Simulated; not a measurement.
# Al2O3 (Cmcm): relaxation of the ions from a Python script

Where do the atoms of Al2O3 (Cmcm) settle in the given cell? Aim: a relaxation of the ions, for Al2O3 (Cmcm), run from a script.

Computed with the Python package of the program. Level of theory: DFT PBEsol, plane waves, PAW.

**1. The system**

The structure is orthorhombic, space group Cmcm (No. 63). The conventional cell has a = 2.674 Å, b = 8.954 Å, c = 7.045 Å, α = 90.00°, β = 90.00°, γ = 90.00°. Al (site symmetry 2/m) has 6 O at 1.88 to 2.01 Å as nearest neighbours. Al (site symmetry m2m) is surrounded by 6 O at 1.87 to 2.06 Å. Around O (site symmetry m) lie 4 Al at 1.88 to 2.06 Å. O (site symmetry m2m) has 4 Al at 1.87 to 2.01 Å as nearest neighbours.

The script holds or builds the structure itself.

**2. Script**

Input file relax_al2o3.py:

```python
import warnings

import dft
import matplotlib.pyplot as plt
import numpy as np


def main() -> None:
    warnings.simplefilter("ignore", dft.DeckWarning)

    crystal = (
        dft.Lattice.of((1.33696, -4.47706, 0.0), (1.33696, 4.47706, 0.0), (0.0, 0.0, 7.04503))
        .atom("Al", (0.0, 0.0, 0.5))
        .atom("Al", (0.24602, 0.75398, 0.75))
        .atom("Al", (0.75398, 0.24602, 0.25))
        .atom("Al", (0.0, 0.0, 0.0))
        .atom("O", (0.6332, 0.3668, 0.91994))
        .atom("O", (0.89266, 0.10734, 0.75))
        .atom("O", (0.3668, 0.6332, 0.08006))
        .atom("O", (0.3668, 0.6332, 0.41994))
        .atom("O", (0.10734, 0.89266, 0.25))
        .atom("O", (0.6332, 0.3668, 0.58006))
    )

    setup = (
        crystal.calculation()
        .kpoints(7, 7, 3, center="gamma")
        .pseudopotentials("paw")
        .occupations("Fixed")
        .functional("PBEsol")
        .relax(force_tolerance=0.05)
    )
    steps = []


    def collect(event):
        if event["event"] == "relax_step":
            steps.append(event["data"])


    done = setup.session().plan().execute(on_event=collect)
    summary = done.report
    print("step   energy (eV)     max comp. (eV/A)  SCF")
    for s in steps:
        print(f"{s['step']:4d} {s['lagrangian_ev']:15.5f} {s['allowed_force_max_ev_ang']:12.4f} {s['n_scf']:5d}")

    first, last = steps[0], steps[-1]
    symbols = [site.symbol for site in done.lattice.sites]
    print(f"energy gained {first['lagrangian_ev'] - last['lagrangian_ev']:.4f} eV in {len(steps) - 1} steps")

    print("relaxed fractional positions")
    for site in done.lattice.sites:
        print(f"  {site.symbol:2s}", " ".join(f"{v % 1:8.5f}" for v in np.round(site.position_frac, 5)))

    fig, (top, bottom) = plt.subplots(2, 1, sharex=True, figsize=(4.5, 4))
    top.plot([s["lagrangian_ev"] - last["lagrangian_ev"] for s in steps], "o-")
    top.set_ylabel("E - E(final) (eV)")
    bottom.semilogy([max(s["allowed_force_max_ev_ang"], 1e-6) for s in steps], "s-")
    bottom.set(xlabel="step", ylabel="largest force (eV/A)")
    fig.tight_layout()
    fig.savefig("relax.png", dpi=100)

    energy = summary["free_energy_ev"]
    print("Al2O3: {:.6f} eV = {:.6f} Ry = {:.6f} Ha".format(energy, energy / 13.605693, energy / 27.211386))
    print("Fermi level {:.4f} eV, {} k-points, {} symmetry operations".format(summary["fermi_energy_ev"], summary["n_kpoints"], summary["n_symmetry_ops"]))

    terms = summary["components"]
    print({name: round(terms[name], 3) for name in ("e_kinetic", "e_hartree", "e_xc", "e_local", "e_nonlocal")})


if __name__ == "__main__":
    main()
```

**3. Launch**

Command:

```sh
> python relax_al2o3.py
```

The program printed:

```text
step   energy (eV)     max comp. (eV/A)  SCF
   1     -5476.15617       0.2721     6
   2     -5476.16652       0.0610     4
   3     -5476.16680       0.0316     4
energy gained 0.0106 eV in 2 steps
relaxed fractional positions
  Al  0.00000  0.00000  0.50000
  Al  0.24560  0.75440  0.75000
  Al  0.75440  0.24560  0.25000
  Al  0.00000  0.00000  0.00000
  O   0.63409  0.36591  0.92201
  O   0.89220  0.10780  0.75000
  O   0.36591  0.63409  0.07799
  O   0.36591  0.63409  0.42201
  O   0.10780  0.89220  0.25000
  O   0.63409  0.36591  0.57799
Al2O3: -5476.166801 eV = -402.490840 Ry = -201.245420 Ha
Fermi level 8.8932 eV, 32 k-points, 8 symmetry operations
{'e_kinetic': 1173.063, 'e_hartree': 702.767, 'e_xc': -604.761, 'e_local': -1898.371, 'e_nonlocal': 324.629}
```

Wall time 8.5 s (1 thread of Arm Neoverse V2, shared host); peak memory 0.47 GiB.

**4. What the engine kept of the run**

The report of the run holds:

| item | value |
| --- | --- |
| SCF cycles in all | 14 |
| k-points solved | 32 |
| plane waves | 1677 |
| bands | 34 |
| valence electrons | 48 |
| free energy (eV) | -5476.16680 |
| Fermi level (eV) | 8.893 |
| lowest empty less highest filled level on the mesh, by band count (eV) | 4.209 |

**5. How the relaxation went**

Relaxation path:

| step | energy from step 1 (eV/cell) | largest force component (eV/Å) |
| --- | --- | --- |
| 1 | 0.0000 | 0.2721 |
| 2 | -0.0103 | 0.0610 |
| 3 | -0.0106 | 0.0316 |

Step 1 is the start.

**6. The same input on the command line**

The engine's input of that run, saved to a file, gives the whole log.

Input file input.yaml:

```yaml
crystal:
  lattice:
    - [1.33696, -4.47706, 0.0]
    - [1.33696, 4.47706, 0.0]
    - [0.0, 0.0, 7.04503]
  atoms:
    - { symbol: Al, position: [0.0, 0.0, 0.5] }
    - { symbol: Al, position: [0.24602, 0.75398, 0.75] }
    - { symbol: Al, position: [0.75398, 0.24602, 0.25] }
    - { symbol: Al, position: [0.0, 0.0, 0.0] }
    - { symbol: O, position: [0.6332, 0.3668, 0.91994] }
    - { symbol: O, position: [0.89266, 0.10734, 0.75] }
    - { symbol: O, position: [0.3668, 0.6332, 0.08006] }
    - { symbol: O, position: [0.3668, 0.6332, 0.41994] }
    - { symbol: O, position: [0.10734, 0.89266, 0.25] }
    - { symbol: O, position: [0.6332, 0.3668, 0.58006] }
kpoints:
  mp_grid: { grid: [7, 7, 3], shift: [0.0, 0.0, 0.0] }
hamiltonian:
  xc: pbesol
  pseudopotentials: { kind: paw }
scf:
  occupations: { method: fixed }
relax:
  f_tol: 0.05
```

Command:

```sh
> dft run input.yaml --threads 1 --pin off --max-ram 3072MiB --backend cpu --events-out ev --progress --plain --runs-dir out
```

The program printed (excerpt; [...] marks lines left out):

```text
Warning: RAYON_NUM_THREADS=1 ignored (pool sized by the plan → 1); use --threads N
[...]
Pseudopotentials: kind: paw
Pseudopotential: Al, paw, valence charge 3, recommended cutoff 420 eV (normal), Al.paw
Pseudopotential: O, paw, valence charge 6, recommended cutoff 420 eV (normal), O.paw
Functional definition: PBEsol
[...]
Crystal: 10 atoms, lattice volume = 84.338 Å³
Basis set: ecut = 420 eV, 1677 PW (Γ), exchange–correlation on 64×64×96 points (8 copies of the dense FFT grid, shifted against one another)
Bands: 34, of which v1, the nominal top of the filled ones, is band 24 counted from 1 (23 counted from 0)
Symmetry: 8 space group operations
Space group: Cmcm (ITA 63), of the structure as read, at distance tolerance 4.4e-5 Å
k-points: 32 of 147
[...]
SCF iter   1: F=—  HF=-5476.207608 eV  |F-HF|=—  |Δ(HF+E_count)|=         —  Δρ=1.65e-2  dr2=1.71e-1  ethr=1.77e-3  ⟨swp⟩=5.3  Hψ=4386  notcnv=0  defer=230
[...]
  atom   8  O     -0.00000000     0.00051986     0.00540736
[...]
--- Relaxed structure (3 steps of the walk, 3 accepted, 0 SCFs on fresh bases) ---
  F+E_penalty+E_count = -5476.16680056 eV   max|allowed force component| = 3.155e-2 eV/Å
  atoms:
    - { symbol: Al, position: [-3.810367419177239e-20, 3.810367419177221e-20, 0.5] }
    - { symbol: Al, position: [0.24560364255442912, 0.7543963574455708, 0.75] }
    - { symbol: Al, position: [0.7543963574455708, 0.24560364255442912, 0.25] }
    - { symbol: Al, position: [-3.8103674191772343e-20, 3.810367419177226e-20, -8.115798687017099e-36] }
    - { symbol: O, position: [0.6340929270755227, 0.3659070729244773, 0.9220136030289493] }
    - { symbol: O, position: [0.8921973442297381, 0.10780265577026182, 0.75] }
    - { symbol: O, position: [0.3659070729244773, 0.6340929270755227, 0.07798639697105057] }
    - { symbol: O, position: [0.3659070729244773, 0.6340929270755227, 0.42201360302894947] }
    - { symbol: O, position: [0.10780265577026182, 0.8921973442297381, 0.25] }
    - { symbol: O, position: [0.6340929270755227, 0.3659070729244773, 0.5779863969710507] }
```

It took 7.6 s on 1 thread of Arm Neoverse V2, shared host; peak memory 0.35 GiB.

Script and command line differ by 0.000 meV in the energy.

**7. Outcome**

| quantity | value |
| --- | --- |
| free energy | -5476.1668 eV (-547.6167 eV/atom) |
| moves of the relaxation | 2 |
| energy gained | 1.1 meV/atom |
| last largest force component | 0.0316 eV/Å |

In words: After 2 moves the largest shift is 0.017 Å. Total energies depend on the potentials; only differences at equal settings carry meaning. A total without «per atom» is that of the cell as typed. The energy terms are those on the plane-wave grid, with the one-centre PAW part apart; the terms shown are only some of the summands, so they needn't add up to F. With fixed filling the reported Fermi level is the top filled level among the k-points of the SCF. Only differences from the Fermi energy are physical; the zero of the scale is a convention. Energies along a relaxation are free energies, and a last row that repeats the one before re-solves the same geometry more tightly. This cell is a computed structure, which may not be the phase found in nature.
